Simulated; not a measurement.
# Ga2BiAs: convergence with k mesh

Input of the first run (k mesh 2 × 2 × 2); the others differ in this setting and in those tied to it:

input.yaml

```yaml
crystal:
  lattice:
    - [4.300141, 0.0, 0.0]
    - [0.0, 4.300141, 0.0]
    - [0.0, 0.0, 6.145861]
  atoms:
    - { symbol: Bi, position: [0.0, 0.0, 0.0] }
    - { symbol: As, position: [0.5, 0.5, 0.5] }
    - { symbol: Ga, position: [0.0, 0.5, 0.274264] }
    - { symbol: Ga, position: [0.5, 0.0, 0.725736] }
hamiltonian:
  xc: pbesol
  pseudopotentials: { kind: paw, source: jth, xc_functional: pbe }
kpoints:
  mp_grid: { grid: [2, 2, 2] }
scf:
  occupations: { method: fermi_dirac, width: 0.1 }
output:
  forces: true
  stress: true
  eigenvalues: true
```

Potentials or basis: JTH PAW.

Command:

```console
$ dft run input.yaml --threads 2 --pin off --max-ram 5632MiB --backend cpu --events-out ev --progress --plain --runs-dir out
```

The cell comes from a database or a generator and needn't be the stable form of this composition.

Hardware: 2 threads of Arm Neoverse V2, on a shared host.

| k mesh | energy less the tightest run, at zero smearing (meV/atom) | pressure (GPa) | largest force (eV/Å) | SCF cycles | CPU time (s) | peak memory (GiB) |
| --- | --- | --- | --- | --- | --- | --- |
| 2 × 2 × 2 | 409.79 | 1.51 | 0.423 | 8 | 32 | 2.2 |
| 3 × 3 × 2 | 81.78 | -1.53 | 0.103 | 8 | 52 | 2 |
| 4 × 4 × 3 | 31.19 | -2.14 | 0.045 | 9 | 91 | 2.3 |
| 5 × 5 × 3 | 12.17 | -2.23 | 0.059 | 7 | 90 | 2.4 |
| 6 × 6 × 4 | 4.24 | -2.32 | 0.031 | 11 | 260 | 3.2 |
| 7 × 7 × 5 | 2.13 | -2.33 | 0.032 | 11 | 270 | 3.3 |
| 9 × 9 × 6 | 0.42 | -2.36 | 0.023 | 11 | 530 | 4.7 |
| 10 × 10 × 7 | 0.00 | -2.36 | 0.023 | 11 | 780 | 4.6 |

Against the tightest run, the energy stays within 1 meV/atom from 9 × 9 × 6 on; the pressure stays within 0.1 GPa from 6 × 6 × 4 on; the largest force stays within 0.005 eV/Å from 9 × 9 × 6 on. Meshes of other sizes hit other points, so gaps and Fermi surfaces needn't settle smoothly. The tightest run that finished is the yardstick and may itself not be fully converged.

Caveat, for the tightest run too: spin-orbit coupling is left out, which moves the levels of the heavy elements.
